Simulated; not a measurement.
# BaTiO3: how settings move the results, part 2 of 2

This session on BaTiO3 sets out to test the mixing step, then test the length of the Broyden history.

DFT PBE, scalar-relativistic, plane waves, PAW.

## 8. What the mixing step changes

All start from plain superposed atomic densities.

```csv
mixing step,converged,SCF cycles,energy above the lowest (meV/atom),CPU time
0.05,yes,11,0.00,8.8 s
0.1,yes,10,0.00,8.9 s
0.2,yes,10,0.00,8.2 s
0.6,yes,11,0.00,8.7 s
0.8,yes,12,0.00,9.4 s
```

CPU times come from a shared host, so they are rough.

Residual dr2 (eV) at cycles 1, 3, 5 and 9:

```csv
mixing step,1,3,5,9
0.05,2.5e+01,2.3e+00,7.7e-02,8.1e-05
0.1,2.5e+01,1.6e+00,1.2e-01,3.6e-07
0.2,2.5e+01,8.6e-01,4.3e-01,1.1e-07
0.6,2.5e+01,1.9e+00,1.0e-01,4.4e-06
0.8,2.5e+01,6.6e+00,1.7e-01,8.5e-06
```

## 9. Length of the Broyden history: 1

File input.yaml:

```yaml
crystal:
  lattice:
    - [2.8276681575, 1.6325549719, 2.317731608]
    - [-2.8276681575, 1.6325549719, 2.317731608]
    - [0.0, -3.2651099438, 2.317731608]
  atoms:
    - { symbol: Ba, position: [0.0, 0.0, 0.0] }
    - { symbol: Ti, position: [0.514, 0.514, 0.514] }
    - { symbol: O, position: [0.4916, 0.4916, 0.9815] }
    - { symbol: O, position: [0.4916, 0.9815, 0.4916] }
    - { symbol: O, position: [0.9815, 0.4916, 0.4916] }
basis:
  ecutwfc: 420
kpoints:
  mp_grid: { grid: [6, 6, 6] }
hamiltonian:
  xc: pbe
scf:
  occupations: { method: gaussian, width: 0.02 }
  mixing: { ndim: 1, algorithm: broyden }
  max_iter: 120
  lower_state_search: "off"
  initial_density: { chi_scale: 0, normalization: atom }
output:
  forces: true
  stress: true
  eigenvalues: true
```

Run with:

```
dft run input.yaml --threads 1 --pin off --max-ram 2560MiB --backend cpu --events-out ev --progress --plain --runs-dir out
```

Standard output, shortened:

```text
Warning: RAYON_NUM_THREADS=1 ignored (pool sized by the plan → 1); use --threads N
[...]
Pseudopotentials: kind: paw
Pseudopotential: Ba, paw, valence charge 10, recommended cutoff 420 eV (normal), Ba.paw
Pseudopotential: Ti, paw, valence charge 12, recommended cutoff 420 eV (normal), Ti.paw
Pseudopotential: O, paw, valence charge 6, recommended cutoff 420 eV (normal), O.paw
Functional definition: PBE
[...]
Crystal: 5 atoms, lattice volume = 64.196 Å³
Basis set: ecut = 420 eV, 1237 PW (Γ), exchange–correlation on 54×54×54 points (8 copies of the dense FFT grid, shifted against one another)
Bands: 25, of which v1, the nominal top of the filled ones, is band 20 counted from 1 (19 counted from 0)
Symmetry: 6 space group operations
Space group: R3m (ITA 160), of the structure as read, at distance tolerance 4.0e-5 Å
k-points: 32 of 216 (time reversal used)
[...]
SCF converged after 16 iterations
Stability not checked: this state was not tested for a lower state beside it, because the mixer in use, unlike msr1, does not test its closes by its own steps (another_mixer; see scf.mixing.algorithm and scf.lower_state_search)
Free energy (F): -10159.591749 eV
[...]
E sigma→0 (E₀):  -10159.591749 eV
Fermi energy:    11.441629 eV
[...]
--- Forces (eV/Å), atoms counted from 1 ---
  atom   1  Ba     0.00000000     0.00000000     0.09327746
  atom   2  Ti     0.00000000     0.00000000    -0.06082470
  atom   3  O      0.00000000    -0.18088552    -0.01080352
  atom   4  O     -0.15665145     0.09044276    -0.01080352
  atom   5  O      0.15665145     0.09044276    -0.01080352
[...]
--- Stress (GPa, compression-positive) ---
        5.099712      -0.000000      -0.000000
       -0.000000       5.099712      -0.000000
       -0.000000      -0.000000       4.830583
  P = ⅓ Tr σ = 5.0100 GPa (50.100 kbar)
--- Band table (eV; the first three rows and the last of 32) ---
[... band rows left out ...]
[...]
```

Wall time 11 s (1 thread of Arm Neoverse V1, shared host); peak memory 0.34 GiB.

This run gives -2031.9183 eV/atom at zero smearing, pressure 5.01 GPa, largest force 0.181 eV/Å and a gap of 2.41 eV on the mesh.

## 10. Length of the Broyden history set to 3

input.yaml: that of step 9 with these lines changed.

```diff
@@ -19,3 +19,3 @@
   occupations: { method: gaussian, width: 0.02 }
-  mixing: { ndim: 1, algorithm: broyden }
+  mixing: { ndim: 3, algorithm: broyden }
   max_iter: 120
```

Run with:

```
dft run input.yaml --threads 1 --pin off --max-ram 2560MiB --backend cpu --events-out ev --progress --plain --runs-dir out
```

Standard output, shortened:

```text
Warning: RAYON_NUM_THREADS=1 ignored (pool sized by the plan → 1); use --threads N
[...]
[... 5 set-up lines as earlier in the session ...]
[...]
Crystal: 5 atoms, lattice volume = 64.196 Å³
Basis set: ecut = 420 eV, 1237 PW (Γ), exchange–correlation on 54×54×54 points (8 copies of the dense FFT grid, shifted against one another)
Bands: 25, of which v1, the nominal top of the filled ones, is band 20 counted from 1 (19 counted from 0)
[... 2 set-up lines as earlier in the session ...]
k-points: 32 of 216 (time reversal used)
[...]
SCF converged after 11 iterations
Stability not checked: this state was not tested for a lower state beside it, because the mixer in use, unlike msr1, does not test its closes by its own steps (another_mixer; see scf.mixing.algorithm and scf.lower_state_search)
Free energy (F): -10159.591749 eV
[...]
E sigma→0 (E₀):  -10159.591749 eV
Fermi energy:    11.441620 eV
[...]
--- Forces (eV/Å), atoms counted from 1 ---
  atom   1  Ba     0.00000000    -0.00000000     0.09324722
  atom   2  Ti     0.00000000     0.00000000    -0.06074239
  atom   3  O      0.00000000    -0.18078482    -0.01086036
  atom   4  O     -0.15656424     0.09039241    -0.01086036
  atom   5  O      0.15656424     0.09039241    -0.01086036
[...]
--- Stress (GPa, compression-positive) ---
        5.099550      -0.000000       0.000000
       -0.000000       5.099550      -0.000000
       -0.000000      -0.000000       4.830432
  P = ⅓ Tr σ = 5.0098 GPa (50.098 kbar)
--- Band table (eV; the first three rows and the last of 32) ---
[... band rows left out ...]
[...]
```

It took 8.7 s on 1 thread of Arm Neoverse V1, shared host; peak memory 0.34 GiB.

This run gives -2031.9183 eV/atom at zero smearing, pressure 5.01 GPa, largest force 0.181 eV/Å and a gap of 2.41 eV on the mesh.

## 11. Length of the Broyden history: 5

input.yaml: that of step 10 with these lines changed.

```diff
@@ -19,3 +19,3 @@
   occupations: { method: gaussian, width: 0.02 }
-  mixing: { ndim: 3, algorithm: broyden }
+  mixing: { ndim: 5, algorithm: broyden }
   max_iter: 120
```

Run with:

```
dft run input.yaml --threads 1 --pin off --max-ram 2560MiB --backend cpu --events-out ev --progress --plain --runs-dir out
```

Standard output, shortened:

```text
Warning: RAYON_NUM_THREADS=1 ignored (pool sized by the plan → 1); use --threads N
[...]
[... 5 set-up lines as earlier in the session ...]
[...]
Crystal: 5 atoms, lattice volume = 64.196 Å³
Basis set: ecut = 420 eV, 1237 PW (Γ), exchange–correlation on 54×54×54 points (8 copies of the dense FFT grid, shifted against one another)
Bands: 25, of which v1, the nominal top of the filled ones, is band 20 counted from 1 (19 counted from 0)
[... 2 set-up lines as earlier in the session ...]
k-points: 32 of 216 (time reversal used)
[...]
SCF converged after 10 iterations
Stability not checked: this state was not tested for a lower state beside it, because the mixer in use, unlike msr1, does not test its closes by its own steps (another_mixer; see scf.mixing.algorithm and scf.lower_state_search)
Free energy (F): -10159.591749 eV
[...]
E sigma→0 (E₀):  -10159.591749 eV
Fermi energy:    11.441663 eV
[...]
--- Forces (eV/Å), atoms counted from 1 ---
  atom   1  Ba     0.00000000     0.00000000     0.09325772
  atom   2  Ti     0.00000000     0.00000000    -0.06074898
  atom   3  O      0.00000000    -0.18081480    -0.01086133
  atom   4  O     -0.15659021     0.09040740    -0.01086133
  atom   5  O      0.15659021     0.09040740    -0.01086133
[...]
--- Stress (GPa, compression-positive) ---
        5.099482      -0.000000       0.000000
       -0.000000       5.099482      -0.000000
       -0.000000      -0.000000       4.830340
  P = ⅓ Tr σ = 5.0098 GPa (50.098 kbar)
--- Band table (eV; the first three rows and the last of 32) ---
[... band rows left out ...]
[...]
```

It took 9.2 s on 1 thread of Arm Neoverse V1, shared host; peak memory 0.34 GiB.

Result: -2031.9183 eV/atom at zero smearing, pressure 5.01 GPa, largest force 0.181 eV/Å and a gap of 2.41 eV on the mesh.

## 12. Length of the Broyden history set to 8

input.yaml: that of step 11 with these lines changed.

```diff
@@ -19,3 +19,3 @@
   occupations: { method: gaussian, width: 0.02 }
-  mixing: { ndim: 5, algorithm: broyden }
+  mixing: { ndim: 8, algorithm: broyden }
   max_iter: 120
```

Run with:

```
dft run input.yaml --threads 1 --pin off --max-ram 2560MiB --backend cpu --events-out ev --progress --plain --runs-dir out
```

Standard output, shortened:

```text
Warning: RAYON_NUM_THREADS=1 ignored (pool sized by the plan → 1); use --threads N
[...]
[... 5 set-up lines as earlier in the session ...]
[...]
Crystal: 5 atoms, lattice volume = 64.196 Å³
Basis set: ecut = 420 eV, 1237 PW (Γ), exchange–correlation on 54×54×54 points (8 copies of the dense FFT grid, shifted against one another)
Bands: 25, of which v1, the nominal top of the filled ones, is band 20 counted from 1 (19 counted from 0)
[... 2 set-up lines as earlier in the session ...]
k-points: 32 of 216 (time reversal used)
[...]
SCF converged after 11 iterations
Stability not checked: this state was not tested for a lower state beside it, because the mixer in use, unlike msr1, does not test its closes by its own steps (another_mixer; see scf.mixing.algorithm and scf.lower_state_search)
Free energy (F): -10159.591749 eV
[...]
E sigma→0 (E₀):  -10159.591749 eV
Fermi energy:    11.441691 eV
[...]
--- Forces (eV/Å), atoms counted from 1 ---
  atom   1  Ba     0.00000000     0.00000000     0.09326365
  atom   2  Ti     0.00000000     0.00000000    -0.06075588
  atom   3  O      0.00000000    -0.18084196    -0.01083714
  atom   4  O     -0.15661373     0.09042098    -0.01083714
  atom   5  O      0.15661373     0.09042098    -0.01083714
[...]
--- Stress (GPa, compression-positive) ---
        5.099498      -0.000000      -0.000000
       -0.000000       5.099498      -0.000000
        0.000000      -0.000000       4.830354
  P = ⅓ Tr σ = 5.0098 GPa (50.098 kbar)
--- Band table (eV; the first three rows and the last of 32) ---
[... band rows left out ...]
[...]
```

Wall time 9.7 s (1 thread of Arm Neoverse V1, shared host); peak memory 0.34 GiB.

This run gives -2031.9183 eV/atom at zero smearing, pressure 5.01 GPa, largest force 0.181 eV/Å and a gap of 2.41 eV on the mesh.

## 13. Summary: the length of the Broyden history

All start from plain superposed atomic densities. The mixer is switched to Broyden's for this series.

| length of the Broyden history | converged | SCF cycles | energy above the lowest (meV/atom) | CPU time |
| --- | --- | --- | --- | --- |
| 1 | yes | 16 | 0.00 | 11 s |
| 3 | yes | 11 | 0.00 | 8.7 s |
| 5 | yes | 10 | 0.00 | 9.2 s |
| 8 | yes | 11 | 0.00 | 9.7 s |

Times: CPU seconds on a shared machine, a rough guide.

Residual dr2 (eV) at cycles 1, 3, 5 and 9:

| length of the Broyden history | 1 | 3 | 5 | 9 |
| --- | --- | --- | --- | --- |
| 1 | 2.5e+01 | 8.6e-01 | 2.8e-02 | 3.4e-05 |
| 3 | 2.5e+01 | 8.6e-01 | 3.5e-02 | 1.7e-06 |
| 5 | 2.5e+01 | 8.6e-01 | 3.5e-02 | 7.6e-07 |
| 8 | 2.5e+01 | 8.6e-01 | 3.5e-02 | 1.3e-07 |

## 14. Results

What follows sums up all 2 parts.

| quantity | value |
| --- | --- |
| fewest cycles, mixing step | 10 with 0.1 and 0.2 |
| fewest cycles, length of the Broyden history | 10 with 5 |

Cycles by mixing step: 10 for 0.1 and 0.2, up to 12 for 0.8. All converged runs end on the same energy: here the setting changes the path, not the answer. The default mixer learns its step from the history of residuals, so the typed step mostly sets the first cycles. For the length of the Broyden history, the fewest cycles, 10, come with 5; the most, 16, with 1. The converged energies agree, as they must where the state is the same.
